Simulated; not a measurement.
# SbH₃ with SbH₃: structure and interaction energy, part 3 of 4

Gaussian basis.

## (12) revPBE-D4/def2-TZVPPD

The inputs:

ab/in.yaml

```yaml
crystal:
  periodic: [false, false, false]
  atoms:
    - {symbol: Sb, position_ang: [-0.217792, 0.539524, -2.246567]}
    - {symbol: H, position_ang: [-1.264310, -0.388834, -1.264450]}
    - {symbol: H, position_ang: [0.984641, -0.670111, -2.184559]}
    - {symbol: H, position_ang: [-0.889986, -0.136100, -3.667636]}
    - {symbol: Sb, position_ang: [0.636894, 0.277007, 1.696227]}
    - {symbol: H, position_ang: [-0.838253, 0.961495, 2.213352]}
    - {symbol: H, position_ang: [1.400271, 0.677539, 3.169415]}
    - {symbol: H, position_ang: [0.188436, -1.260622, 2.284120]}
basis:
  gaussian: {orbitals: "def2-TZVPPD.json"}
hamiltonian: {xc: {name: revPBE}, dispersion: d4}
```

a/in.yaml

```yaml
crystal:
  periodic: [false, false, false]
  atoms:
    - {symbol: Sb, position_ang: [-0.217792, 0.539524, -2.246567]}
    - {symbol: H, position_ang: [-1.264310, -0.388834, -1.264450]}
    - {symbol: H, position_ang: [0.984641, -0.670111, -2.184559]}
    - {symbol: H, position_ang: [-0.889986, -0.136100, -3.667636]}
basis:
  gaussian:
    orbitals: "def2-TZVPPD.json"
    ghost_atoms:
      - {symbol: Sb, position_ang: [0.636894, 0.277007, 1.696227]}
      - {symbol: H, position_ang: [-0.838253, 0.961495, 2.213352]}
      - {symbol: H, position_ang: [1.400271, 0.677539, 3.169415]}
      - {symbol: H, position_ang: [0.188436, -1.260622, 2.284120]}
hamiltonian: {xc: {name: revPBE}, dispersion: d4}
```

b/in.yaml

```yaml
crystal:
  periodic: [false, false, false]
  atoms:
    - {symbol: Sb, position_ang: [0.636894, 0.277007, 1.696227]}
    - {symbol: H, position_ang: [-0.838253, 0.961495, 2.213352]}
    - {symbol: H, position_ang: [1.400271, 0.677539, 3.169415]}
    - {symbol: H, position_ang: [0.188436, -1.260622, 2.284120]}
basis:
  gaussian:
    orbitals: "def2-TZVPPD.json"
    ghost_atoms:
      - {symbol: Sb, position_ang: [-0.217792, 0.539524, -2.246567]}
      - {symbol: H, position_ang: [-1.264310, -0.388834, -1.264450]}
      - {symbol: H, position_ang: [0.984641, -0.670111, -2.184559]}
      - {symbol: H, position_ang: [-0.889986, -0.136100, -3.667636]}
hamiltonian: {xc: {name: revPBE}, dispersion: d4}
```

The same command starts each run, in its folder.

Command:

```sh
dft run in.yaml --threads 4 --pin off --events-out ev --progress --plain --max-ram 9574MiB
```

ab printed (excerpt; [...] marks lines left out):

```text
Functional definition: revPBE
  name "revPBE"
  cite "Zhang & Yang, Phys. Rev. Lett. 80, 890 (1998) doi:10.1103/PhysRevLett.80.890"
[... 1 set-up line as earlier in the session ...]
[...]
1180 factors; their error is unknown
[...]
mean field -13174.49783329 eV, -484.1538653781 hartree, gradient 6.4e-5 eV, S^2 0.000000; 0 other end points of the search recorded, 0 dependent functions left out
reference -13174.49790262 eV, -484.1538679260 hartree; 26, 26 occupied and 188, 188 virtual orbitals, 1180 factors
Total energy: -13174.87698699 eV, -484.1677990197 hartree
```

Output in a (excerpt; [...] marks lines left out):

```text
[... 4 set-up lines as earlier in the session ...]
[...]
1074 factors; their error is unknown
[...]
mean field -6587.26791873 eV, -242.0776310028 hartree, gradient 3.4e-5 eV, S^2 0.000000; 0 other end points of the search recorded, 0 dependent functions left out
reference -6587.26797158 eV, -242.0776329451 hartree; 13, 13 occupied and 201, 201 virtual orbitals, 1074 factors
Total energy: -6587.40583392 eV, -242.0826992926 hartree
```

Log of b (excerpt; [...] marks lines left out):

```text
[... 4 set-up lines as earlier in the session ...]
[...]
1074 factors; their error is unknown
[...]
mean field -6587.26547355 eV, -242.0775411440 hartree, gradient 2.7e-5 eV, S^2 0.000000; 0 other end points of the search recorded, 0 dependent functions left out
reference -6587.26553220 eV, -242.0775432995 hartree; 13, 13 occupied and 201, 201 virtual orbitals, 1074 factors
Total energy: -6587.40332421 eV, -242.0826070622 hartree
```

They took 1.4 s (ab), 1.1 s (a), 1.1 s (b) on 4 threads of Arm Neoverse V2, shared host.

E(ab) − E(a) − E(b) = -6.54 kJ/mol.

## (13) B97M-V/def2-TZVPPD

Each input of step 12 (ab, a, b) changes in the same lines:

```diff
-hamiltonian: {xc: {name: revPBE}, dispersion: d4}
+hamiltonian: {xc: {name: B97M-V}}
```

Each run has its own folder and the same command.

Command:

```sh
dft run in.yaml --threads 4 --pin off --events-out ev --progress --plain --max-ram 9574MiB
```

Log of ab (excerpt; [...] marks lines left out):

```text
Functional definition: B97M-V
  name "B97M-V"
  cite "Mardirossian & Head-Gordon, J. Chem. Phys. 142, 074111 (2015) doi:10.1063/1.4907719"
[... 2 set-up lines as earlier in the session ...]
  # Of w^i u^j: cxij and so on, Table III.
[...]
  gx(w, u) = cx00 + cx01*u + cx02*u^2 + (cx10 + cx11*u)*w
[...]
  gos(w, u) = cos00 + cos01*u + cos03*u^3 + cos10*w + cos32*w^3*u^2
[...]
      + integral(e_c_pw_mod_opposite_spin*gos(b97_w_opposite, b97_u_opposite)) + vv10(b, c)
1180 factors; their error is unknown
[...]
mean field -13172.05255464 eV, -484.0640030451 hartree, gradient 4.0e-5 eV, S^2 0.000000; 0 other end points of the search recorded, 0 dependent functions left out
reference -13172.05263256 eV, -484.0640059086 hartree; 26, 26 occupied and 188, 188 virtual orbitals, 1180 factors
Total energy: -13172.05263256 eV, -484.0640059086 hartree
```

Output in a (excerpt; [...] marks lines left out):

```text
[... 5 set-up lines as earlier in the session ...]
  # Of w^i u^j: cxij and so on, Table III.
[...]
  gx(w, u) = cx00 + cx01*u + cx02*u^2 + (cx10 + cx11*u)*w
[...]
  gos(w, u) = cos00 + cos01*u + cos03*u^3 + cos10*w + cos32*w^3*u^2
[...]
      + integral(e_c_pw_mod_opposite_spin*gos(b97_w_opposite, b97_u_opposite)) + vv10(b, c)
1074 factors; their error is unknown
[...]
mean field -6585.99813987 eV, -242.0309674904 hartree, gradient 2.7e-5 eV, S^2 0.000000; 0 other end points of the search recorded, 0 dependent functions left out
reference -6585.99820007 eV, -242.0309697028 hartree; 13, 13 occupied and 201, 201 virtual orbitals, 1074 factors
Total energy: -6585.99820007 eV, -242.0309697028 hartree
```

Log of b (excerpt; [...] marks lines left out):

```text
[... 5 set-up lines as earlier in the session ...]
  # Of w^i u^j: cxij and so on, Table III.
[...]
  gx(w, u) = cx00 + cx01*u + cx02*u^2 + (cx10 + cx11*u)*w
[...]
  gos(w, u) = cos00 + cos01*u + cos03*u^3 + cos10*w + cos32*w^3*u^2
[...]
      + integral(e_c_pw_mod_opposite_spin*gos(b97_w_opposite, b97_u_opposite)) + vv10(b, c)
1074 factors; their error is unknown
[...]
mean field -6585.99744628 eV, -242.0309420014 hartree, gradient 2.1e-5 eV, S^2 0.000000; 0 other end points of the search recorded, 0 dependent functions left out
reference -6585.99751149 eV, -242.0309443980 hartree; 13, 13 occupied and 201, 201 virtual orbitals, 1074 factors
Total energy: -6585.99751149 eV, -242.0309443980 hartree
```

Wall times: 6.5 s (ab), 4.5 s (a), 4.5 s (b) on 4 threads of Arm Neoverse V2, shared host.

E(ab) − E(a) − E(b) = -5.49 kJ/mol.

## (14) HSE06-D4/def2-TZVPPD

The same edit goes into each in.yaml of step 13 (ab, a, b):

```diff
-hamiltonian: {xc: {name: B97M-V}}
+hamiltonian: {xc: hse06, dispersion: d4}
```

Each run has its own folder and the same command.

Command:

```sh
dft run in.yaml --threads 4 --pin off --events-out ev --progress --plain --max-ram 9574MiB
```

Log of ab (excerpt; [...] marks lines left out):

```text
Functional definition: HSE06
  name "HSE06"
  cite "Heyd, Scuseria & Ernzerhof, J. Chem. Phys. 118, 8207 (2003) doi:10.1063/1.1564060"
  cite "Krukau, Vydrov, Izmaylov & Scuseria, J. Chem. Phys. 125, 224106 (2006) doi:10.1063/1.2404663"
  cite "Heyd & Scuseria, J. Chem. Phys. 120, 7274 (2004) doi:10.1063/1.1668634"
  cite "Ernzerhof & Perdew, J. Chem. Phys. 109, 3313 (1998) doi:10.1063/1.476928"
[...]
1320 factors; their error is unknown
114 factors; integrals over basis functions are off by at most 2.6e-6 eV
[...]
mean field -13171.85872952 eV, -484.0568801034 hartree, gradient 6.8e-5 eV, S^2 0.000000; 0 other end points of the search recorded, 0 dependent functions left out
reference -13171.85878177 eV, -484.0568820233 hartree; 26, 26 occupied and 188, 188 virtual orbitals, 1320 factors
Total energy: -13171.97881691 eV, -484.0612932334 hartree
```

Output in a (excerpt; [...] marks lines left out):

```text
[... 6 set-up lines as earlier in the session ...]
[...]
1144 factors; their error is unknown
110 factors; integrals over basis functions are off by at most 1.2e-5 eV
[...]
mean field -6585.91900368 eV, -242.0280592891 hartree, gradient 1.5e-5 eV, S^2 0.000000; 0 other end points of the search recorded, 0 dependent functions left out
reference -6585.91904357 eV, -242.0280607549 hartree; 13, 13 occupied and 201, 201 virtual orbitals, 1144 factors
Total energy: -6585.95087164 eV, -242.0292304149 hartree
```

Log of b (excerpt; [...] marks lines left out):

```text
[... 6 set-up lines as earlier in the session ...]
[...]
1144 factors; their error is unknown
110 factors; integrals over basis functions are off by at most 8.6e-6 eV
[...]
mean field -6585.91890083 eV, -242.0280555093 hartree, gradient 8.7e-6 eV, S^2 0.000000; 0 other end points of the search recorded, 0 dependent functions left out
reference -6585.91894444 eV, -242.0280571120 hartree; 13, 13 occupied and 201, 201 virtual orbitals, 1144 factors
Total energy: -6585.95076802 eV, -242.0292266069 hartree
```

Times: 1.9 s (ab), 1.3 s (a), 1.3 s (b) on 4 threads of Arm Neoverse V2, shared host.

Interaction energy, ab − a − b: -7.45 kJ/mol.

## (15) CCSD(T)/def2-TZVPPD

Each input of step 14 (ab, a, b) changes in the same lines:

```diff
-hamiltonian: {xc: hse06, dispersion: d4}
+correlation: {method: ccsd_t}
```

One command serves all of them, each in its own folder.

Command:

```sh
dft run in.yaml --threads 4 --pin off --events-out ev --progress --plain --max-ram 9574MiB
```

Output in ab (excerpt; [...] marks lines left out):

```text
Functional definition: HF
  name "HF"
  cite "Fock, Z. Phys. 61, 126 (1930) doi:10.1007/BF01340294"
[... 1 set-up line as earlier in the session ...]
[...]
1529 factors; integrals over basis functions are off by at most 7.0e-4 eV
[...]
mean field -13114.77974068 eV, -481.9592659529 hartree, gradient 2.6e-6 eV, S^2 0.000000; 0 other end points of the search recorded, 0 dependent functions left out
8 core orbitals not correlated: weight in the atoms' cores, before any rotation towards them, 1.000 or more for the frozen orbitals, at most 0.000 for the correlated occupied ones
reference -13114.77974068 eV, -481.9592659529 hartree; 18, 18 occupied and 188, 188 virtual orbitals, 1529 factors
second order -20.28449922 eV of doubles, -0.00000000 eV of singles
cycle   1  -20.14795732 eV  change    1.4e-1 eV  update   1.1e-1
[...]
cycle   9  -20.81362243 eV  change   -2.7e-5 eV  update   1.8e-5
perturbative correction -0.55380926 eV, -0.0203521150 hartree
Total energy: -13136.14717237 eV, -482.7445045842 hartree
```

a printed (excerpt; [...] marks lines left out):

```text
[... 4 set-up lines as earlier in the session ...]
[...]
1379 factors; integrals over basis functions are off by at most 6.8e-4 eV
[...]
mean field -6557.41497493 eV, -240.9805555531 hartree, gradient 1.5e-6 eV, S^2 0.000000; 0 other end points of the search recorded, 0 dependent functions left out
4 core orbitals not correlated: weight in the atoms' cores, before any rotation towards them, 1.000 or more for the frozen orbitals, at most 0.000 for the correlated occupied ones
reference -6557.41497493 eV, -240.9805555531 hartree; 9, 9 occupied and 201, 201 virtual orbitals, 1379 factors
second order -10.08453941 eV of doubles, -0.00000000 eV of singles
cycle   1  -10.03421077 eV  change    5.0e-2 eV  update   7.8e-2
[...]
cycle   9  -10.36834026 eV  change   -1.1e-5 eV  update   1.1e-5
perturbative correction -0.26959163 eV, -0.0099073096 hartree
Total energy: -6568.05290682 eV, -241.3714923394 hartree
```

Log of b (excerpt; [...] marks lines left out):

```text
[... 4 set-up lines as earlier in the session ...]
[...]
1379 factors; integrals over basis functions are off by at most 6.7e-4 eV
[...]
mean field -6557.41885233 eV, -240.9806980450 hartree, gradient 1.2e-6 eV, S^2 0.000000; 0 other end points of the search recorded, 0 dependent functions left out
4 core orbitals not correlated: weight in the atoms' cores, before any rotation towards them, 1.000 or more for the frozen orbitals, at most 0.000 for the correlated occupied ones
reference -6557.41885233 eV, -240.9806980450 hartree; 9, 9 occupied and 201, 201 virtual orbitals, 1379 factors
second order -10.08506450 eV of doubles, -0.00000000 eV of singles
cycle   1  -10.03444915 eV  change    5.1e-2 eV  update   7.8e-2
[...]
cycle   9  -10.36775956 eV  change   -1.1e-5 eV  update   1.2e-5
perturbative correction -0.26906330 eV, -0.0098878937 hartree
Total energy: -6568.05567519 eV, -241.3715940752 hartree
```

Times: 2 min (ab), 29 s (a), 29 s (b) on 4 threads of Arm Neoverse V2, shared host; peak memory 3.6 GiB.

E(ab) − E(a) − E(b) = -3.72 kJ/mol.

## (16) MP2/def2-QZVPPD

ab/in.yaml, as its differences from that of step 15:

```diff
@@ -12,3 +12,3 @@
 basis:
-  gaussian: {orbitals: "def2-TZVPPD.json"}
-correlation: {method: ccsd_t}
+  gaussian: {orbitals: "def2-QZVPPD.json"}
+correlation: {method: mp2}
```

a/in.yaml, as its differences from that of step 15:

```diff
@@ -9,3 +9,3 @@
   gaussian:
-    orbitals: "def2-TZVPPD.json"
+    orbitals: "def2-QZVPPD.json"
     ghost_atoms:
@@ -15,2 +15,2 @@
       - {symbol: H, position_ang: [0.188436, -1.260622, 2.284120]}
-correlation: {method: ccsd_t}
+correlation: {method: mp2}
```

b/in.yaml, as its differences from that of step 15:

```diff
@@ -9,3 +9,3 @@
   gaussian:
-    orbitals: "def2-TZVPPD.json"
+    orbitals: "def2-QZVPPD.json"
     ghost_atoms:
@@ -15,2 +15,2 @@
       - {symbol: H, position_ang: [-0.889986, -0.136100, -3.667636]}
-correlation: {method: ccsd_t}
+correlation: {method: mp2}
```

One command serves all of them, each in its own folder.

Command:

```sh
dft run in.yaml --threads 4 --pin off --events-out ev --progress --plain --max-ram 9574MiB
```

Log of ab (excerpt; [...] marks lines left out):

```text
[... 4 set-up lines as earlier in the session ...]
[...]
2183 factors; integrals over basis functions are off by at most 7.1e-4 eV
[...]
mean field -13114.88636691 eV, -481.9631843949 hartree, gradient 6.5e-6 eV, S^2 0.000000; 0 other end points of the search recorded, 0 dependent functions left out
8 core orbitals not correlated: weight in the atoms' cores, before any rotation towards them, 1.000 or more for the frozen orbitals, at most 0.000 for the correlated occupied ones
reference -13114.88636691 eV, -481.9631843949 hartree; 18, 18 occupied and 348, 348 virtual orbitals, 2183 factors
second order -33.22571589 eV of doubles, -0.00000000 eV of singles
Total energy: -13148.11208280 eV, -483.1842069325 hartree
```

Output in a (excerpt; [...] marks lines left out):

```text
[... 4 set-up lines as earlier in the session ...]
[...]
2170 factors; integrals over basis functions are off by at most 7.1e-4 eV
[...]
mean field -6557.46794048 eV, -240.9825020012 hartree, gradient 3.7e-6 eV, S^2 0.000000; 0 other end points of the search recorded, 0 dependent functions left out
4 core orbitals not correlated: weight in the atoms' cores, before any rotation towards them, 1.000 or more for the frozen orbitals, at most 0.000 for the correlated occupied ones
reference -6557.46794048 eV, -240.9825020012 hartree; 9, 9 occupied and 361, 361 virtual orbitals, 2170 factors
second order -16.54836055 eV of doubles, -0.00000000 eV of singles
Total energy: -6574.01630103 eV, -241.5906430344 hartree
```

b printed (excerpt; [...] marks lines left out):

```text
[... 4 set-up lines as earlier in the session ...]
[...]
2169 factors; integrals over basis functions are off by at most 7.1e-4 eV
[...]
mean field -6557.47198104 eV, -240.9826504892 hartree, gradient 3.2e-6 eV, S^2 0.000000; 0 other end points of the search recorded, 0 dependent functions left out
4 core orbitals not correlated: weight in the atoms' cores, before any rotation towards them, 1.000 or more for the frozen orbitals, at most 0.000 for the correlated occupied ones
reference -6557.47198104 eV, -240.9826504892 hartree; 9, 9 occupied and 361, 361 virtual orbitals, 2169 factors
second order -16.54911680 eV of doubles, -0.00000000 eV of singles
Total energy: -6574.02109784 eV, -241.5908193142 hartree
```

Wall times: 9.5 s (ab), 7 s (a), 7 s (b) on 4 threads of Arm Neoverse V2, shared host; peak memory 1.5 GiB.

E(ab) − E(a) − E(b) = -7.21 kJ/mol.

## (17) SPW92/def2-SVP

ab/in.yaml, as its differences from that of step 16:

```diff
@@ -12,3 +12,3 @@
 basis:
-  gaussian: {orbitals: "def2-QZVPPD.json"}
-correlation: {method: mp2}
+  gaussian: {orbitals: def2-SVP}
+hamiltonian: {xc: lda}
```

a/in.yaml, as its differences from that of step 16:

```diff
@@ -9,3 +9,3 @@
   gaussian:
-    orbitals: "def2-QZVPPD.json"
+    orbitals: def2-SVP
     ghost_atoms:
@@ -15,2 +15,2 @@
       - {symbol: H, position_ang: [0.188436, -1.260622, 2.284120]}
-correlation: {method: mp2}
+hamiltonian: {xc: lda}
```

b/in.yaml, as its differences from that of step 16:

```diff
@@ -9,3 +9,3 @@
   gaussian:
-    orbitals: "def2-QZVPPD.json"
+    orbitals: def2-SVP
     ghost_atoms:
@@ -15,2 +15,2 @@
       - {symbol: H, position_ang: [-0.889986, -0.136100, -3.667636]}
-correlation: {method: mp2}
+hamiltonian: {xc: lda}
```

One command serves all of them, each in its own folder.

Command:

```sh
dft run in.yaml --threads 4 --pin off --events-out ev --progress --plain --max-ram 9574MiB
```

Output in ab (excerpt; [...] marks lines left out):

```text
Functional definition: SPW92
  name "SPW92"
  cite "Dirac, Proc. Camb. Phil. Soc. 26, 376 (1930) doi:10.1017/S0305004100016108"
  cite "Slater, Phys. Rev. 81, 385 (1951) doi:10.1103/PhysRev.81.385"
  cite "Perdew & Wang, Phys. Rev. B 45, 13244 (1992) doi:10.1103/PhysRevB.45.13244"
[...]
980 factors; their error is unknown
[...]
mean field -13149.21409339 eV, -483.2247050747 hartree, gradient 7.0e-5 eV, S^2 0.000000; 0 other end points of the search recorded, 0 dependent functions left out
reference -13149.21413308 eV, -483.2247065333 hartree; 26, 26 occupied and 56, 56 virtual orbitals, 980 factors
Total energy: -13149.21413308 eV, -483.2247065333 hartree
```

Log of a (excerpt; [...] marks lines left out):

```text
[... 5 set-up lines as earlier in the session ...]
[...]
796 factors; their error is unknown
[...]
mean field -6574.55968959 eV, -241.6106121960 hartree, gradient 5.9e-5 eV, S^2 0.000000; 0 other end points of the search recorded, 0 dependent functions left out
reference -6574.55972212 eV, -241.6106133913 hartree; 13, 13 occupied and 69, 69 virtual orbitals, 796 factors
Total energy: -6574.55972212 eV, -241.6106133913 hartree
```

Log of b (excerpt; [...] marks lines left out):

```text
[... 5 set-up lines as earlier in the session ...]
[...]
796 factors; their error is unknown
[...]
mean field -6574.55639869 eV, -241.6104912575 hartree, gradient 6.4e-5 eV, S^2 0.000000; 0 other end points of the search recorded, 0 dependent functions left out
reference -6574.55643230 eV, -241.6104924925 hartree; 13, 13 occupied and 69, 69 virtual orbitals, 796 factors
Total energy: -6574.55643230 eV, -241.6104924925 hartree
```

They took 0.3 s (ab), 0.25 s (a), 0.25 s (b) on 4 threads of Arm Neoverse V2, shared host.

E(ab) − E(a) − E(b) = -9.45 kJ/mol.

## (18) PBE-D4/def2-SVP

The same edit goes into each in.yaml of step 17 (ab, a, b):

```diff
-hamiltonian: {xc: lda}
+hamiltonian: {xc: pbe, dispersion: d4}
```

One command serves all of them, each in its own folder.

Command:

```sh
dft run in.yaml --threads 4 --pin off --events-out ev --progress --plain --max-ram 9574MiB
```

ab printed (excerpt; [...] marks lines left out):

```text
[... 4 set-up lines as earlier in the session ...]
[...]
980 factors; their error is unknown
[...]
mean field -13170.51315107 eV, -484.0074310073 hartree, gradient 7.7e-6 eV, S^2 0.000000; 0 other end points of the search recorded, 0 dependent functions left out
reference -13170.51319310 eV, -484.0074325520 hartree; 26, 26 occupied and 56, 56 virtual orbitals, 980 factors
Total energy: -13170.65888502 eV, -484.0127866312 hartree
```

Output in a (excerpt; [...] marks lines left out):

```text
[... 4 set-up lines as earlier in the session ...]
[...]
796 factors; their error is unknown
[...]
mean field -6585.24968762 eV, -242.0034623776 hartree, gradient 6.4e-5 eV, S^2 0.000000; 0 other end points of the search recorded, 0 dependent functions left out
reference -6585.24972226 eV, -242.0034636506 hartree; 13, 13 occupied and 69, 69 virtual orbitals, 796 factors
Total energy: -6585.29156639 eV, -242.0050013941 hartree
```

Output in b (excerpt; [...] marks lines left out):

```text
[... 4 set-up lines as earlier in the session ...]
[...]
796 factors; their error is unknown
[...]
mean field -6585.24611552 eV, -242.0033311053 hartree, gradient 6.2e-5 eV, S^2 0.000000; 0 other end points of the search recorded, 0 dependent functions left out
reference -6585.24615098 eV, -242.0033324083 hartree; 13, 13 occupied and 69, 69 virtual orbitals, 796 factors
Total energy: -6585.28798787 eV, -242.0048698857 hartree
```

Wall times: 0.5 s (ab), 0.4 s (a), 0.35 s (b) on 4 threads of Arm Neoverse V2, shared host.

E(ab) − E(a) − E(b) = -7.65 kJ/mol.

## (19) PBE0-D4/def2-SVP

Each input of step 18 (ab, a, b) changes in the same lines:

```diff
-hamiltonian: {xc: pbe, dispersion: d4}
+hamiltonian: {xc: pbe0, dispersion: d4}
```

One command serves all of them, each in its own folder.

Command:

```sh
dft run in.yaml --threads 4 --pin off --events-out ev --progress --plain --max-ram 9574MiB
```

Output in ab (excerpt; [...] marks lines left out):

```text
[... 5 set-up lines as earlier in the session ...]
[...]
974 factors; integrals over basis functions are off by at most 5.3e-4 eV
[...]
mean field -13171.38112247 eV, -484.0393283678 hartree, gradient 8.1e-5 eV, S^2 0.000000; 0 other end points of the search recorded, 0 dependent functions left out
reference -13171.38115408 eV, -484.0393295298 hartree; 26, 26 occupied and 56, 56 virtual orbitals, 974 factors
Total energy: -13171.50729460 eV, -484.0439651083 hartree
```

Log of a (excerpt; [...] marks lines left out):

```text
[... 5 set-up lines as earlier in the session ...]
[...]
842 factors; their error is unknown
[...]
mean field -6585.68306424 eV, -242.0193886743 hartree, gradient 6.6e-5 eV, S^2 0.000000; 0 other end points of the search recorded, 0 dependent functions left out
reference -6585.68308950 eV, -242.0193896030 hartree; 13, 13 occupied and 69, 69 virtual orbitals, 842 factors
Total energy: -6585.71743099 eV, -242.0206516293 hartree
```

Output in b (excerpt; [...] marks lines left out):

```text
[... 5 set-up lines as earlier in the session ...]
[...]
842 factors; their error is unknown
[...]
mean field -6585.68240191 eV, -242.0193643345 hartree, gradient 7.5e-5 eV, S^2 0.000000; 0 other end points of the search recorded, 0 dependent functions left out
reference -6585.68242822 eV, -242.0193653014 hartree; 13, 13 occupied and 69, 69 virtual orbitals, 842 factors
Total energy: -6585.71676445 eV, -242.0206271345 hartree
```

Times: 0.8 s (ab), 0.45 s (a), 0.45 s (b) on 4 threads of Arm Neoverse V2, shared host.

E(ab) − E(a) − E(b) = -7.05 kJ/mol.

(Part 3 of 4 ends here.)
